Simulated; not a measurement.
# CH₅GaO₂Si: one molecule under many settings

How do the results and run time of CH₅GaO₂Si respond when the settings are drawn wide?

Method: the settings change from run to run; program: unnamed code, Gaussian basis.

### Step 1. The molecule

The structure was relaxed beforehand with PBE0-D4 in a triple-zeta def2 set.

10 atoms, charge 0, spin multiplicity 1.

Atoms are counted from 1 here; the program's logs count them from 0.

Bond lengths: O1–Si2 1.733 Å, O1–H6 0.962 Å, Si2–C3 1.827 Å, Si2–H7 1.484 Å, Si2–H8 1.489 Å, C3–O4 1.449 Å, C3–Ga5 1.947 Å, C3–H9 1.087 Å, O4–Ga5 1.858 Å, Ga5–H10 1.530 Å. Angles: Si2–O1–H6 116.8°, O1–Si2–C3 95.3°, O1–Si2–H7 107.5°, O1–Si2–H8 103.9°, C3–Si2–H7 116.1°, C3–Si2–H8 120.2°, H7–Si2–H8 110.9°, Si2–C3–O4 108.3°, Si2–C3–Ga5 94.2°, Si2–C3–H9 127.8°, O4–C3–Ga5 64.4°, O4–C3–H9 117.0°, Ga5–C3–H9 127.4°, C3–O4–Ga5 70.9°, C3–Ga5–O4 44.7°, C3–Ga5–H10 166.0°, O4–Ga5–H10 132.1°.

### Step 2. PBE0/STO-3G

Set apart from the defaults: D3(BJ) with three-body dispersion.

The input, in.yaml:

```yaml
crystal:
  periodic: [false, false, false]
  atoms:
    - {symbol: O, position_ang: [-1.014672, 0.929249, 0.148227]}
    - {symbol: Si, position_ang: [-0.060066, -0.063510, 1.200305]}
    - {symbol: C, position_ang: [0.999371, -0.743297, -0.123610]}
    - {symbol: O, position_ang: [0.146067, -1.364643, -1.116129]}
    - {symbol: Ga, position_ang: [0.297031, 0.448928, -1.492992]}
    - {symbol: H, position_ang: [-1.961482, 0.760075, 0.133623]}
    - {symbol: H, position_ang: [0.607818, 0.833670, 2.175571]}
    - {symbol: H, position_ang: [-1.061678, -0.932376, 1.876816]}
    - {symbol: H, position_ang: [2.013349, -1.124788, -0.036406]}
    - {symbol: H, position_ang: [0.034253, 1.256684, -2.765417]}
basis:
  gaussian: {orbitals: STO-3G}
hamiltonian: {xc: {name: PBE0}, dispersion: d3bjatm}
```

Run with:

```bash
> dft run in.yaml --threads 4 --pin off --events-out ev --progress --plain --max-ram 10444MiB
```

Output:

```text
Functional definition: PBE0
  name "PBE0"
  cite "Adamo & Barone, J. Chem. Phys. 110, 6158 (1999) doi:10.1063/1.478522"
  cite "Perdew, Burke & Ernzerhof, Phys. Rev. Lett. 77, 3865 (1996) doi:10.1103/PhysRevLett.77.3865"
  parent pbe
  parameter a = 0.25
  parameter kappa = 0.804
  parameter beta = 0.06672455060314922
  exchange = (1 - a)*pbe_x(kappa = kappa, mu = beta*pi^2/3) + a*exact_x
  correlation = pbe_c(beta = beta)
569 factors; integrals over basis functions are off by at most 5.9e-5 eV
mean field evaluation 1: about -63555.3668 eV, gradient 4.0e2 eV
mean field evaluation 2: about -64394.9002 eV, gradient 1.3e2 eV
mean field evaluation 4: about -64438.6383 eV, gradient 2.0e2 eV
mean field evaluation 8: about -64676.4244 eV, gradient 2.0e1 eV
mean field evaluation 16: about -64678.0955 eV, gradient 1.5e-2 eV
mean field -64678.09547583 eV, -2376.8761683491 hartree, gradient 6.4e-6 eV, S^2 0.000000; 0 other end points of the search recorded, 0 dependent functions left out
reference -64678.09549331 eV, -2376.8761689914 hartree; 36, 36 occupied and 11, 11 virtual orbitals, 569 factors
Total energy: -64678.29713603 eV, -2376.8835792248 hartree
```

It took 0.25 s on 4 threads of AMD EPYC 9R05, shared host.

### Step 3. PBE/aug-cc-pVTZ

Options: charge +1, multiplicity 2, atoms shaken by 0.08 Å, D4 dispersion, high accuracy.

The input, in.yaml:

```yaml
crystal:
  periodic: [false, false, false]
  atoms:
    - {symbol: O, position_ang: [-0.946792, 1.013909, 0.311159]}
    - {symbol: Si, position_ang: [-0.037047, -0.068241, 1.235415]}
    - {symbol: C, position_ang: [0.836780, -0.738244, -0.151745]}
    - {symbol: O, position_ang: [0.165662, -1.310864, -1.144660]}
    - {symbol: Ga, position_ang: [0.263064, 0.380923, -1.481225]}
    - {symbol: H, position_ang: [-1.946905, 0.805441, 0.278588]}
    - {symbol: H, position_ang: [0.586170, 0.944181, 2.308905]}
    - {symbol: H, position_ang: [-1.021150, -0.972460, 1.707946]}
    - {symbol: H, position_ang: [2.117523, -1.074512, -0.064791]}
    - {symbol: H, position_ang: [-0.017337, 1.224933, -2.727380]}
basis:
  gaussian: {orbitals: aug-cc-pVTZ}
total_charge: 1
magnetization: {spin_polarized: true, initial_magnetization: 1}
hamiltonian: {xc: {name: PBE}, dispersion: d4}
accuracy: high
output: {forces: true}
```

The command is unchanged.

Output (excerpt; [...] marks lines left out):

```text
Functional definition: PBE
  name "PBE"
  cite "Perdew, Burke & Ernzerhof, Phys. Rev. Lett. 77, 3865 (1996) doi:10.1103/PhysRevLett.77.3865"
  parent pbe
[...]
5566 factors; integrals over basis functions are off by at most 4.7e-9 eV
[...]
mean field -65444.37253518 eV, -2405.0363308789 hartree, gradient 5.0e-8 eV, S^2 0.752687; 1 other end points of the search recorded, 0 dependent functions left out
[...]
reference -65444.37254372 eV, -2405.0363311929 hartree; 36, 35 occupied and 326, 327 virtual orbitals, 5566 factors
Total energy: -65444.60998450 eV, -2405.0450569805 hartree
Atom 0 at    -0.946792     1.013909     0.311159 Å, force    -2.646000     0.224287    -1.608427 eV/Å
Atom 1 at    -0.037047    -0.068241     1.235415 Å, force    -0.179356     2.892738     3.655170 eV/Å
Atom 2 at     0.836780    -0.738244    -0.151745 Å, force     7.804442    -4.389333     1.956866 eV/Å
Atom 3 at     0.165662    -1.310864    -1.144660 Å, force    -0.737138    -3.698000    -0.023013 eV/Å
Atom 4 at     0.263064     0.380923    -1.481225 Å, force    -2.052345     6.218005    -3.701013 eV/Å
Atom 5 at    -1.946905     0.805441     0.278588 Å, force     1.784096     0.676458     0.015472 eV/Å
Atom 6 at     0.586170     0.944181     2.308905 Å, force    -0.085826    -1.412132    -1.058841 eV/Å
Atom 7 at    -1.021150    -0.972460     1.707946 Å, force    -0.718981    -1.273561     0.740308 eV/Å
Atom 8 at     2.117523    -1.074512    -0.064791 Å, force    -3.394967     0.730309    -0.145915 eV/Å
Atom 9 at    -0.017337     1.224933    -2.727380 Å, force     0.226075     0.031229     0.169394 eV/Å
Dipole moment:    -0.022115     0.114645     0.201926 e Å
```

Run time: 21 s. Hardware: 4 threads of AMD EPYC 9R05, shared host; peak memory 4.6 GiB.

Largest force 9.165 eV/Å, ⟨S²⟩ 0.753.

### Step 4. SPW92/6-31G*

This run has charge +1, multiplicity 2, restricted open-shell orbitals, atoms shaken by 0.15 Å, density fitting with cc-pVTZ-jkfit, relativity set to scalar.

The input, in.yaml:

```yaml
crystal:
  periodic: [false, false, false]
  atoms:
    - {symbol: O, position_ang: [-0.804800, 0.796675, 0.075600]}
    - {symbol: Si, position_ang: [-0.104861, -0.138613, 1.249315]}
    - {symbol: C, position_ang: [0.964762, -0.644696, -0.252094]}
    - {symbol: O, position_ang: [-0.071506, -1.272776, -1.147464]}
    - {symbol: Ga, position_ang: [0.458224, 0.464138, -1.298929]}
    - {symbol: H, position_ang: [-1.946121, 0.741021, 0.030231]}
    - {symbol: H, position_ang: [0.857085, 1.048392, 2.257974]}
    - {symbol: H, position_ang: [-1.134182, -0.784528, 1.850572]}
    - {symbol: H, position_ang: [2.155037, -1.185197, -0.081614]}
    - {symbol: H, position_ang: [0.118180, 1.249698, -2.917069]}
basis:
  gaussian: {orbitals: "6-31G*", fitting: {mean_field: cc-pVTZ-jkfit}}
total_charge: 1
magnetization: {spin_polarized: false, initial_magnetization: 1}
hamiltonian: {xc: {name: SPW92}, pseudopotentials: {relativity: scalar}}
output: {forces: true}
```

The command is unchanged.

Output (excerpt; [...] marks lines left out):

```text
Functional definition: SPW92
  name "SPW92"
  cite "Dirac, Proc. Camb. Phil. Soc. 26, 376 (1930) doi:10.1017/S0305004100016108"
  cite "Slater, Phys. Rev. 81, 385 (1951) doi:10.1103/PhysRev.81.385"
  cite "Perdew & Wang, Phys. Rev. B 45, 13244 (1992) doi:10.1103/PhysRevB.45.13244"
[...]
715 factors; integrals over basis functions are off by at most 1.3e-1 eV
[...]
mean field -65725.19475486 eV, -2415.3563571039 hartree, gradient 2.3e-5 eV, S^2 0.750000; 5 other end points of the search recorded, 0 dependent functions left out
[...]
reference -65725.19480310 eV, -2415.3563588767 hartree; 36, 35 occupied and 73, 74 virtual orbitals, 715 factors
Total energy: -65725.19480310 eV, -2415.3563588767 hartree
Relativity: scalar
Atom 0 at    -0.804800     0.796675     0.075600 Å, force    -7.248631     2.011428     0.113352 eV/Å
Atom 1 at    -0.104861    -0.138613     1.249315 Å, force     4.444354     3.524844     0.940564 eV/Å
Atom 2 at     0.964762    -0.644696    -0.252094 Å, force     5.787605   -11.075381     5.411932 eV/Å
Atom 3 at    -0.071506    -1.272776    -1.147464 Å, force     2.593860    -1.561403     2.429663 eV/Å
Atom 4 at     0.458224     0.464138    -1.298929 Å, force    -3.233994    10.725130   -10.859376 eV/Å
Atom 5 at    -1.946121     0.741021     0.030231 Å, force     4.086888     0.612483    -0.094572 eV/Å
Atom 6 at     0.857085     1.048392     2.257974 Å, force    -1.312044    -2.128031    -1.373096 eV/Å
Atom 7 at    -1.134182    -0.784528     1.850572 Å, force    -2.147711    -2.062611     1.506592 eV/Å
Atom 8 at     2.155037    -1.185197    -0.081614 Å, force    -3.645066     0.935778    -0.550881 eV/Å
Atom 9 at     0.118180     1.249698    -2.917069 Å, force     0.674740    -0.982237     2.475822 eV/Å
Dipole moment:    -0.238646     0.084422     0.729601 e Å
```

Run time: 0.95 s. Hardware: 4 threads of AMD EPYC 9R05, shared host.

Largest force 15.602 eV/Å.

### Step 5. r2SCAN/def2-TZVP

This run has charge -1, multiplicity 2, finite nuclei, D3(BJ) dispersion.

The input, in.yaml:

```yaml
crystal:
  periodic: [false, false, false]
  atoms:
    - {symbol: O, position_ang: [-1.014672, 0.929249, 0.148227]}
    - {symbol: Si, position_ang: [-0.060066, -0.063510, 1.200305]}
    - {symbol: C, position_ang: [0.999371, -0.743297, -0.123610]}
    - {symbol: O, position_ang: [0.146067, -1.364643, -1.116129]}
    - {symbol: Ga, position_ang: [0.297031, 0.448928, -1.492992]}
    - {symbol: H, position_ang: [-1.961482, 0.760075, 0.133623]}
    - {symbol: H, position_ang: [0.607818, 0.833670, 2.175571]}
    - {symbol: H, position_ang: [-1.061678, -0.932376, 1.876816]}
    - {symbol: H, position_ang: [2.013349, -1.124788, -0.036406]}
    - {symbol: H, position_ang: [0.034253, 1.256684, -2.765417]}
basis:
  gaussian: {orbitals: def2-TZVP, nuclear_model: gaussian}
total_charge: -1
magnetization: {spin_polarized: true, initial_magnetization: 1}
hamiltonian: {xc: {name: r2SCAN}, dispersion: d3bj}
output: {forces: true}
```

Launched as before.

Output (excerpt; [...] marks lines left out):

```text
Warning: the engine holds no damping parameters fitted to this dispersion correction and functional, so the run takes those fitted to r2scan beside the three-body term, which d3bj leaves out (hamiltonian.dispersion, under Limitations)
Functional definition: r2SCAN
  name "r2SCAN"
  cite "Furness, Kaplan, Ning, Perdew & Sun, J. Phys. Chem. Lett. 11, 8208 (2020) doi:10.1021/acs.jpclett.0c02405"
  cite "Furness, Kaplan, Ning, Perdew & Sun, J. Phys. Chem. Lett. 11, 9248 (2020) doi:10.1021/acs.jpclett.0c03077"
  parent r2scan
[...]
1322 factors; their error is unknown
[...]
mean field -65466.19069933 eV, -2405.8381336225 hartree, gradient 7.2e-5 eV, S^2 0.764858; 1 other end points of the search recorded, 0 dependent functions left out
[...]
reference -65466.19071678 eV, -2405.8381342637 hartree; 37, 36 occupied and 171, 172 virtual orbitals, 1322 factors
Total energy: -65466.25212109 eV, -2405.8403908307 hartree
Atom 0 at    -1.014672     0.929249     0.148227 Å, force     0.910424     0.378088    -0.039388 eV/Å
Atom 1 at    -0.060066    -0.063510     1.200305 Å, force     0.291070    -0.459116     0.292860 eV/Å
Atom 2 at     0.999371    -0.743297    -0.123610 Å, force    -0.132220     0.005384     0.626616 eV/Å
Atom 3 at     0.146067    -1.364643    -1.116129 Å, force    -0.058417    -0.830956    -0.066030 eV/Å
Atom 4 at     0.297031     0.448928    -1.492992 Å, force     0.678039     0.916551    -0.835070 eV/Å
Atom 5 at    -1.961482     0.760075     0.133623 Å, force    -0.983761    -0.187675    -0.099823 eV/Å
Atom 6 at     0.607818     0.833670     2.175571 Å, force     0.078472     0.064693     0.168151 eV/Å
Atom 7 at    -1.061678    -0.932376     1.876816 Å, force    -0.316257     0.041056     0.109917 eV/Å
Atom 8 at     2.013349    -1.124788    -0.036406 Å, force     0.059677     0.013405    -0.056737 eV/Å
Atom 9 at     0.034253     1.256684    -2.765417 Å, force    -0.527027     0.058570    -0.100494 eV/Å
Dipole moment:    -0.085992     0.208132    -0.019690 e Å
```

Wall time 3.4 s (4 threads of AMD EPYC 9R05, shared host).

Largest force 1.413 eV/Å, ⟨S²⟩ 0.765.

[end of part 1 of 2]
